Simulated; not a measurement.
**AlGaN2: a normal mode against strain**

Aim: map the energy of AlGaN₂ (P3m1, No. 156; 4 atoms in the cell) over two coordinates, and find its wells, ridges and stiffness.

Method: DFT PBEsol, scalar-relativistic, plane waves, PAW.

## (1) The starting structure

Symmetry: P3m1, No. 156, trigonal system. Conventional cell: a = 3.147 Å, b = 3.147 Å, c = 5.096 Å, α = 90.00°, β = 90.00°, γ = 120.00°. Around Al (site symmetry 3m) lie 4 N at 1.90 to 1.91 Å. Ga (site symmetry 3m) has 4 N at 1.93 to 1.96 Å as nearest neighbours. N (site symmetry 3m) has 3 Al at 1.91 Å and 1 Ga at 1.96 Å as nearest neighbours. Around N (site symmetry 3m) lie 1 Al at 1.90 Å and 3 Ga at 1.93 Å.

Coordinates:

```
Al Ga N
1.0
     3.14661    0.00000    0.00000
    -1.57330    2.72504    0.00000
     0.00000    0.00000    5.09640
Al Ga N
1 1 2
Direct
  0.00000 0.00000 0.99953
  0.66667 0.33333 0.49721
  0.66667 0.33333 0.11254
  0.00000 0.00000 0.62712
```

It goes back to an entry of the Materials Project, which need not be the stable form.

It is the result of an earlier relaxation at this level (volume 10.92 Å³/atom; gap on the mesh: 2.82 eV).

## (2) The grid

The energy is mapped over a normal mode and a strain (zone-centre modes of the cell shown) (x along [1 0 0], y along [1 2 0], z along [0 0 1] of the conventional cell).

- amplitude of mode 4 (181 cm⁻¹), largest displacement in the unstrained cell: 7 values from −0.291 to 0.291 Å
- equal normal strain along x, y and z: 7 values from −2.50 to 2.50 %

Nothing else is relaxed (the pattern is fixed in fractional coordinates). Energies count from the relaxed high-symmetry cell. Points are written as (first, second).

The modes come from a phonon run on the reference cell, made beforehand.

The patterns, per unit of each coordinate (Å):

```csv
atom,x1,y1,z1
Al1,1.000,0.000,0.000
Ga2,-0.506,0.000,0.000
N3,0.940,0.000,0.000
N4,-0.346,0.000,0.000
```

Below, 6 of the grid's runs; all are launched alike.

## (3) Grid point (0.000 Å, 0.83 %)

File input.yaml:

```yaml
crystal:
  lattice:
    - [3.1727256756, 0.0, 0.0]
    - [-1.5863628378, 2.7476610343, 0.0]
    - [0.0, 0.0, 5.1386962411]
  atoms:
    - { symbol: Al, position: [0.0, 0.0, 0.999525953] }
    - { symbol: Ga, position: [0.6666666667, 0.3333333333, 0.4972083639] }
    - { symbol: "N", position: [0.6666666667, 0.3333333333, 0.1125411865] }
    - { symbol: "N", position: [0.0, 0.0, 0.6271245066] }
basis:
  ecutwfc: 520.0
kpoints:
  mp_grid: { grid: [9, 9, 6] }
hamiltonian:
  xc: pbesol
  pseudopotentials: { kind: paw, paw: { folder: soft_1 } }
scf:
  occupations: { method: gaussian, width: 0.05 }
output:
  forces: true
  stress: true
  eigenvalues: true
```

Command:

```sh
$ dft run input.yaml --threads 1 --pin off --max-ram 2048MiB --backend cpu --events-out ev --progress --plain --runs-dir out
```

Output, cut to the lines that bear on the results:

```text
Warning: <dir> the record states the generating functional pbe (its physics header spells it `PBE`), which answers neither for hamiltonian.xc's functional nor for the pbesol family's — results may be inconsistent (PPs are generated against a specific XC)
[...]
Warning: RAYON_NUM_THREADS=1 ignored (pool sized by the plan → 1); use --threads N
[...]
Pseudopotentials: kind: paw
Pseudopotential: Al, paw, valence charge 3, recommended cutoff 420 eV (normal), <dir>
Pseudopotential: Ga, paw, valence charge 13, recommended cutoff 420 eV (normal), <dir>
Pseudopotential: N, paw, valence charge 5, recommended cutoff 420 eV (normal), <dir>
Functional definition: PBEsol
[...]
Crystal: 4 atoms, lattice volume = 44.797 Å³
Basis set: ecut = 520 eV, 1177 PW (Γ), exchange–correlation on 48×48×80 points (8 copies of the dense FFT grid, shifted against one another)
Bands: 17, of which v1, the nominal top of the filled ones, is band 13 counted from 1 (12 counted from 0)
Symmetry: 6 space group operations
Space group: P3m1 (ITA 156), of the structure as read, at distance tolerance 3.6e-5 Å
k-points: 62 of 486 (time reversal used)
[...]
SCF iter   1: F=—  HF=-5030.552796 eV  |F-HF|=—  |Δ(HF+E_count)|=         —  Δρ=1.15e-1  dr2=5.82e0  ethr=3.10e-3  ⟨swp⟩=5.0  Hψ=4946  notcnv=0
[...]
SCF iter   8: F=-5028.772345 eV  HF=-5028.772345 eV  |F-HF|=3.91e-9  |Δ(HF+E_count)|=   1.21e-7  Δρ=4.65e-6  dr2=8.97e-9  ethr=3.85e-10  ⟨swp⟩=5.0  Hψ=4988  notcnv=0
[...]
SCF converged after 8 iterations
Free energy (F): -5028.772345 eV
[...]
E sigma→0 (E₀):  -5028.772345 eV
Fermi energy:    9.400514 eV
[...]
--- Forces (eV/Å), atoms counted from 1 ---
  atom   1  Al     0.00000000     0.00000000    -0.01309384
  atom   2  Ga     0.00000000     0.00000000     0.01794950
  atom   3  N     -0.00000000    -0.00000000     0.00239834
  atom   4  N      0.00000000     0.00000000    -0.00722552
[...]
--- Stress (GPa, compression-positive) ---
       -4.657190       0.000000       0.000000
        0.000000      -4.657190       0.000000
        0.000000       0.000000      -4.506296
  P = ⅓ Tr σ = -4.6069 GPa (-46.069 kbar)
--- Band table (eV; the first three rows and the last of 62) ---
  k-point 0: bands = ["-7.3767", "-6.1802", "-5.0866", "-5.0866", "-4.8331", "-4.8331", "-4.0073", "1.5755", "7.0068", "7.0068", "7.9784", "8.0798", "8.0798", "10.7206", "13.3519", "17.5458", "18.3683"]
[...]
```

Run time: 5.9 s. Hardware: 1 thread of AMD EPYC 7R43 (Zen 3), shared host; peak memory 0.43 GiB.

That is 16 meV from the zero.

## (4) Point (0.000 Å, −0.83 %)

Edit input.yaml of step 3 so:

```diff
@@ -2,5 +2,5 @@
   lattice:
-    - [3.1727256756, 0.0, 0.0]
-    - [-1.5863628378, 2.7476610343, 0.0]
-    - [0.0, 0.0, 5.1386962411]
+    - [3.1204919691, 0.0, 0.0]
+    - [-1.5602459846, 2.7024253176, 0.0]
+    - [0.0, 0.0, 5.0540960649]
   atoms:
```

Command:

```sh
$ dft run input.yaml --threads 1 --pin off --max-ram 2048MiB --backend cpu --events-out ev --progress --plain --runs-dir out
```

Output, cut to the lines that bear on the results:

```text
Warning: <dir> the record states the generating functional pbe (its physics header spells it `PBE`), which answers neither for hamiltonian.xc's functional nor for the pbesol family's — results may be inconsistent (PPs are generated against a specific XC)
[...]
Warning: RAYON_NUM_THREADS=1 ignored (pool sized by the plan → 1); use --threads N
[...]
[... 5 set-up lines as earlier in the session ...]
[...]
Crystal: 4 atoms, lattice volume = 42.621 Å³
Basis set: ecut = 520 eV, 1105 PW (Γ), exchange–correlation on 48×48×80 points (8 copies of the dense FFT grid, shifted against one another)
Bands: 17, of which v1, the nominal top of the filled ones, is band 13 counted from 1 (12 counted from 0)
[... 1 set-up line as earlier in the session ...]
[...]
SCF iter   1: F=—  HF=-5030.714876 eV  |F-HF|=—  |Δ(HF+E_count)|=         —  Δρ=1.23e-1  dr2=6.26e0  ethr=3.10e-3  ⟨swp⟩=5.0  Hψ=4998  notcnv=0
[...]
SCF iter   7: F=-5028.771495 eV  HF=-5028.771495 eV  |F-HF|=3.57e-9  |Δ(HF+E_count)|=   7.43e-7  Δρ=9.68e-6  dr2=1.88e-8  ethr=3.85e-10  ⟨swp⟩=2.8  Hψ=4276  notcnv=0
[...]
SCF converged after 7 iterations
Free energy (F): -5028.771495 eV
[...]
E sigma→0 (E₀):  -5028.771495 eV
Fermi energy:    10.241423 eV
[...]
--- Forces (eV/Å), atoms counted from 1 ---
  atom   1  Al     0.00000000     0.00000000     0.01811221
  atom   2  Ga     0.00000000     0.00000000    -0.01502246
  atom   3  N      0.00000000    -0.00000000    -0.00989440
  atom   4  N     -0.00000000     0.00000000     0.00679159
[...]
--- Stress (GPa, compression-positive) ---
        5.193457       0.000000       0.000000
        0.000000       5.193457      -0.000000
       -0.000000      -0.000000       5.058687
  P = ⅓ Tr σ = 5.1485 GPa (51.485 kbar)
--- Band table (eV; the first three rows and the last of 62) ---
  k-point 0: bands = ["-7.0996", "-5.7260", "-4.4516", "-4.4516", "-4.1558", "-4.1558", "-3.3645", "1.9474", "7.5948", "7.5948", "8.6229", "8.7408", "8.7408", "11.7415", "14.3740", "18.5279", "19.3520"]
[...]
```

Run time: 5.5 s. Hardware: 1 thread of AMD EPYC 7R43 (Zen 3), shared host; peak memory 0.42 GiB.

That is 17 meV from the zero.

## (5) The run at (0.000 Å, 2.50 %)

Edit input.yaml of step 4 so:

```diff
@@ -2,5 +2,5 @@
   lattice:
-    - [3.1204919691, 0.0, 0.0]
-    - [-1.5602459846, 2.7024253176, 0.0]
-    - [0.0, 0.0, 5.0540960649]
+    - [3.2252740429, 0.0, 0.0]
+    - [-1.6126370215, 2.7931692553, 0.0]
+    - [0.0, 0.0, 5.2238060568]
   atoms:
```

Command:

```sh
$ dft run input.yaml --threads 1 --pin off --max-ram 2048MiB --backend cpu --events-out ev --progress --plain --runs-dir out
```

Output, cut to the lines that bear on the results:

```text
Warning: <dir> the record states the generating functional pbe (its physics header spells it `PBE`), which answers neither for hamiltonian.xc's functional nor for the pbesol family's — results may be inconsistent (PPs are generated against a specific XC)
[...]
Warning: RAYON_NUM_THREADS=1 ignored (pool sized by the plan → 1); use --threads N
[...]
[... 5 set-up lines as earlier in the session ...]
[...]
Crystal: 4 atoms, lattice volume = 47.060 Å³
Basis set: ecut = 520 eV, 1237 PW (Γ), exchange–correlation on 48×48×80 points (8 copies of the dense FFT grid, shifted against one another)
Bands: 17, of which v1, the nominal top of the filled ones, is band 13 counted from 1 (12 counted from 0)
[... 1 set-up line as earlier in the session ...]
[...]
SCF iter   1: F=—  HF=-5030.284641 eV  |F-HF|=—  |Δ(HF+E_count)|=         —  Δρ=1.08e-1  dr2=5.43e0  ethr=3.10e-3  ⟨swp⟩=5.2  Hψ=5059  notcnv=0
[...]
SCF iter   8: F=-5028.649669 eV  HF=-5028.649669 eV  |F-HF|=3.46e-9  |Δ(HF+E_count)|=   1.71e-7  Δρ=4.82e-6  dr2=9.55e-9  ethr=3.85e-10  ⟨swp⟩=5.1  Hψ=5058  notcnv=0
[...]
SCF converged after 8 iterations
Free energy (F): -5028.649669 eV
[...]
E sigma→0 (E₀):  -5028.649669 eV
Fermi energy:    8.603768 eV
[...]
--- Forces (eV/Å), atoms counted from 1 ---
  atom   1  Al    -0.00000000     0.00000000    -0.03997256
  atom   2  Ga     0.00000000    -0.00000000     0.04518131
  atom   3  N      0.00000000    -0.00000000     0.00699391
  atom   4  N     -0.00000000     0.00000000    -0.01217514
[...]
--- Stress (GPa, compression-positive) ---
      -12.543261       0.000000       0.000000
        0.000000     -12.543261      -0.000000
        0.000000      -0.000000     -12.162004
  P = ⅓ Tr σ = -12.4162 GPa (-124.162 kbar)
--- Band table (eV; the first three rows and the last of 62) ---
  k-point 0: bands = ["-7.6398", "-6.6237", "-5.7008", "-5.7008", "-5.4840", "-5.4840", "-4.6142", "1.2241", "6.4512", "6.4512", "7.3709", "7.4585", "7.4585", "9.7483", "12.3792", "16.6094", "17.4309"]
[...]
```

Run time: 7.2 s. Hardware: 1 thread of AMD EPYC 7R43 (Zen 3), shared host; peak memory 0.43 GiB.

That is 139 meV from the zero.

## (6) Point (0.000 Å, −2.50 %)

Edit input.yaml of step 5 so:

```diff
@@ -2,5 +2,5 @@
   lattice:
-    - [3.2252740429, 0.0, 0.0]
-    - [-1.6126370215, 2.7931692553, 0.0]
-    - [0.0, 0.0, 5.2238060568]
+    - [3.0679436018, 0.0, 0.0]
+    - [-1.5339718009, 2.6569170965, 0.0]
+    - [0.0, 0.0, 4.9689862492]
   atoms:
```

Command:

```sh
$ dft run input.yaml --threads 1 --pin off --max-ram 2048MiB --backend cpu --events-out ev --progress --plain --runs-dir out
```

Output, cut to the lines that bear on the results:

```text
Warning: <dir> the record states the generating functional pbe (its physics header spells it `PBE`), which answers neither for hamiltonian.xc's functional nor for the pbesol family's — results may be inconsistent (PPs are generated against a specific XC)
[...]
Warning: RAYON_NUM_THREADS=1 ignored (pool sized by the plan → 1); use --threads N
[...]
[... 5 set-up lines as earlier in the session ...]
[...]
Crystal: 4 atoms, lattice volume = 40.504 Å³
Basis set: ecut = 520 eV, 1099 PW (Γ), exchange–correlation on 48×48×80 points (8 copies of the dense FFT grid, shifted against one another)
Bands: 17, of which v1, the nominal top of the filled ones, is band 13 counted from 1 (12 counted from 0)
[... 1 set-up line as earlier in the session ...]
[...]
SCF iter   1: F=—  HF=-5030.753756 eV  |F-HF|=—  |Δ(HF+E_count)|=         —  Δρ=1.31e-1  dr2=6.74e0  ethr=3.10e-3  ⟨swp⟩=5.1  Hψ=5038  notcnv=0
[...]
SCF iter   7: F=-5028.626092 eV  HF=-5028.626092 eV  |F-HF|=2.30e-8  |Δ(HF+E_count)|=   7.29e-7  Δρ=1.21e-5  dr2=3.64e-8  ethr=3.85e-10  ⟨swp⟩=3.0  Hψ=4305  notcnv=0
[...]
SCF converged after 7 iterations
Free energy (F): -5028.626092 eV
[...]
E sigma→0 (E₀):  -5028.626092 eV
Fermi energy:    11.140431 eV
[...]
--- Forces (eV/Å), atoms counted from 1 ---
  atom   1  Al     0.00000000     0.00000000     0.05474568
  atom   2  Ga    -0.00000000     0.00000000    -0.05530496
  atom   3  N      0.00000000     0.00000000    -0.03242206
  atom   4  N     -0.00000000     0.00000000     0.03293446
[...]
--- Stress (GPa, compression-positive) ---
       17.531426       0.000000       0.000000
        0.000000      17.531426      -0.000000
        0.000000      -0.000000      17.040404
  P = ⅓ Tr σ = 17.3678 GPa (173.678 kbar)
--- Band table (eV; the first three rows and the last of 62) ---
  k-point 0: bands = ["-6.8031", "-5.2518", "-3.7879", "-3.7879", "-3.4427", "-3.4427", "-2.6786", "2.3472", "8.2253", "8.2253", "9.3158", "9.4536", "9.4536", "12.8267", "15.4616", "19.5713", "20.3973"]
[...]
```

It took 4.8 s on 1 thread of AMD EPYC 7R43 (Zen 3), shared host; peak memory 0.41 GiB.

That is 162 meV from the zero.

## (7) The run at (0.000 Å, −1.67 %)

Edit input.yaml of step 6 so:

```diff
@@ -2,5 +2,5 @@
   lattice:
-    - [3.0679436018, 0.0, 0.0]
-    - [-1.5339718009, 2.6569170965, 0.0]
-    - [0.0, 0.0, 4.9689862492]
+    - [3.094060455, 0.0, 0.0]
+    - [-1.5470302275, 2.6795349549, 0.0]
+    - [0.0, 0.0, 5.0112863372]
   atoms:
```

Command:

```sh
$ dft run input.yaml --threads 1 --pin off --max-ram 2048MiB --backend cpu --events-out ev --progress --plain --runs-dir out
```

Output, cut to the lines that bear on the results:

```text
[...]
SCF converged after 7 iterations
Free energy (F): -5028.717903 eV
[...]
E sigma→0 (E₀):  -5028.717903 eV
Fermi energy:    10.686723 eV
[...]
--- Forces (eV/Å), atoms counted from 1 ---
  atom   1  Al     0.00000000     0.00000000     0.03583439
  atom   2  Ga     0.00000000     0.00000000    -0.03431438
  atom   3  N     -0.00000000     0.00000000    -0.01978465
  atom   4  N      0.00000000     0.00000000     0.01823056
[...]
--- Stress (GPa, compression-positive) ---
       11.066664       0.000000       0.000000
        0.000000      11.066664      -0.000000
        0.000000       0.000000      10.762152
  P = ⅓ Tr σ = 10.9652 GPa (109.652 kbar)
--- Band table (eV; the first three rows and the last of 62) ---
  k-point 0: bands = ["-6.9528", "-5.4899", "-4.1209", "-4.1209", "-3.8011", "-3.8011", "-3.0244", "2.1451", "7.9068", "7.9068", "8.9656", "9.0931", "9.0931", "12.2798", "14.9133", "19.0456", "19.8706"]
[...]
```

It took 5.5 s on 1 thread of AMD EPYC 7R43 (Zen 3), shared host; peak memory 0.42 GiB.

That is 71 meV from the zero.

## (8) Point (0.000 Å, 1.67 %)

Edit input.yaml of step 7 so:

```diff
@@ -2,5 +2,5 @@
   lattice:
-    - [3.094060455, 0.0, 0.0]
-    - [-1.5470302275, 2.6795349549, 0.0]
-    - [0.0, 0.0, 5.0112863372]
+    - [3.1991571897, 0.0, 0.0]
+    - [-1.5995785948, 2.770551397, 0.0]
+    - [0.0, 0.0, 5.1815059688]
   atoms:
```

Command:

```sh
$ dft run input.yaml --threads 1 --pin off --max-ram 2048MiB --backend cpu --events-out ev --progress --plain --runs-dir out
```

Output, cut to the lines that bear on the results:

```text
[...]
SCF converged after 8 iterations
Free energy (F): -5028.724914 eV
[...]
E sigma→0 (E₀):  -5028.724914 eV
Fermi energy:    8.993798 eV
[...]
--- Forces (eV/Å), atoms counted from 1 ---
  atom   1  Al    -0.00000000     0.00000000    -0.02713519
  atom   2  Ga    -0.00000000     0.00000000     0.03231723
  atom   3  N      0.00000000    -0.00000000     0.00557212
  atom   4  N     -0.00000000     0.00000000    -0.01072481
[...]
--- Stress (GPa, compression-positive) ---
       -8.855226      -0.000000       0.000000
       -0.000000      -8.855226      -0.000000
        0.000000      -0.000000      -8.581848
  P = ⅓ Tr σ = -8.7641 GPa (-87.641 kbar)
--- Band table (eV; the first three rows and the last of 62) ---
  k-point 0: bands = ["-7.5109", "-6.4047", "-5.3986", "-5.3986", "-5.1643", "-5.1643", "-4.3176", "1.3960", "6.7230", "6.7230", "7.6679", "7.7621", "7.7621", "10.2248", "12.8559", "17.0685", "17.8904"]
[...]
```

Wall time 7.1 s (1 thread of AMD EPYC 7R43 (Zen 3), shared host); peak memory 0.42 GiB.

Energy on the map's scale: 64 meV.

## (9) All points together

28 points were computed, 21 more follow by symmetry. Energies in meV, from the relaxed high-symmetry cell:

```
equal normal strain along x, y and z (%) ↓, amplitude of mode 4 (181 cm⁻¹), largest displacement in the unstrained cell (Å) →  −0.291  −0.194  −0.097  0.000  0.097  0.194  0.291
                                                                                                                         2.50     464     284     175    139    175    284    464
                                                                                                                         1.67     383     205      99     64     99    205    383
                                                                                                                         0.83     329     155      51     16     51    155    329
                                                                                                                         0.00     305     135      34      0     34    135    305
                                                                                                                        −0.83     314     148      49     17     49    148    314
                                                                                                                        −1.67     358     197     102     71    102    197    358
                                                                                                                        −2.50     440     284     192    162    192    284    440
```

The pressure (GPa) at each point:

| equal normal strain along x, y and z (%) ↓, amplitude of mode 4 (181 cm⁻¹), largest displacement in the unstrained cell (Å) → | −0.291 | −0.194 | −0.097 | 0.000 | 0.097 | 0.194 | 0.291 |
| --- | --- | --- | --- | --- | --- | --- | --- |
| 2.50 | −13.2 | −12.8 | −12.5 | −12.4 | −12.5 | −12.8 | −13.2 |
| 1.67 | −9.7 | −9.2 | −8.9 | −8.8 | −8.9 | −9.2 | −9.7 |
| 0.83 | −5.6 | −5.1 | −4.7 | −4.6 | −4.7 | −5.1 | −5.6 |
| 0.00 | −1.2 | −0.6 | −0.1 | 0.0 | −0.1 | −0.6 | −1.2 |
| −0.83 | 3.9 | 4.5 | 5.0 | 5.1 | 5.0 | 4.5 | 3.9 |
| −1.67 | 9.5 | 10.3 | 10.8 | 11.0 | 10.8 | 10.3 | 9.5 |
| −2.50 | 15.8 | 16.6 | 17.2 | 17.4 | 17.2 | 16.6 | 15.8 |

On the same grid, largest force on an atom (eV/Å):

| equal normal strain along x, y and z (%) ↓, amplitude of mode 4 (181 cm⁻¹), largest displacement in the unstrained cell (Å) → | −0.291 | −0.194 | −0.097 | 0.000 | 0.097 | 0.194 | 0.291 |
| --- | --- | --- | --- | --- | --- | --- | --- |
| 2.50 | 1.18 | 0.78 | 0.39 | 0.04 | 0.39 | 0.78 | 1.18 |
| 1.67 | 1.21 | 0.80 | 0.40 | 0.03 | 0.40 | 0.80 | 1.21 |
| 0.83 | 1.25 | 0.82 | 0.41 | 0.02 | 0.41 | 0.82 | 1.25 |
| 0.00 | 1.30 | 0.85 | 0.42 | 0.00 | 0.42 | 0.85 | 1.30 |
| −0.83 | 1.34 | 0.87 | 0.43 | 0.02 | 0.43 | 0.87 | 1.34 |
| −1.67 | 1.39 | 0.90 | 0.44 | 0.04 | 0.44 | 0.90 | 1.39 |
| −2.50 | 1.44 | 0.93 | 0.45 | 0.06 | 0.45 | 0.93 | 1.44 |

## (10) Outcome

| quantity | value |
| --- | --- |
| lowest point | (0.000 Å, 0.00 %), 0 meV |
| highest computed point | (−0.291 Å, 2.50 %), 464 meV above the lowest |
| pressure (GPa) | −13.2 at (−0.291 Å, 2.50 %) to 17.4 at (0.000 Å, −2.50 %); 0.0 at the lowest point |
| largest force on an atom (eV/Å) | 0.00 at (0.000 Å, 0.00 %) to 1.44 at (−0.291 Å, −2.50 %); 0.00 at the lowest point |
| time for all points | 9.5 min on 1 thread, shared host |

The lowest computed point is at (0.000 Å, 0.00 %), which is the relaxed high-symmetry cell itself. The grid shows no other well, apart from its symmetry copies. The highest computed point, (−0.291 Å, 2.50 %), lies 464 meV above the lowest. Round the minimum the two coordinates are nearly uncoupled.
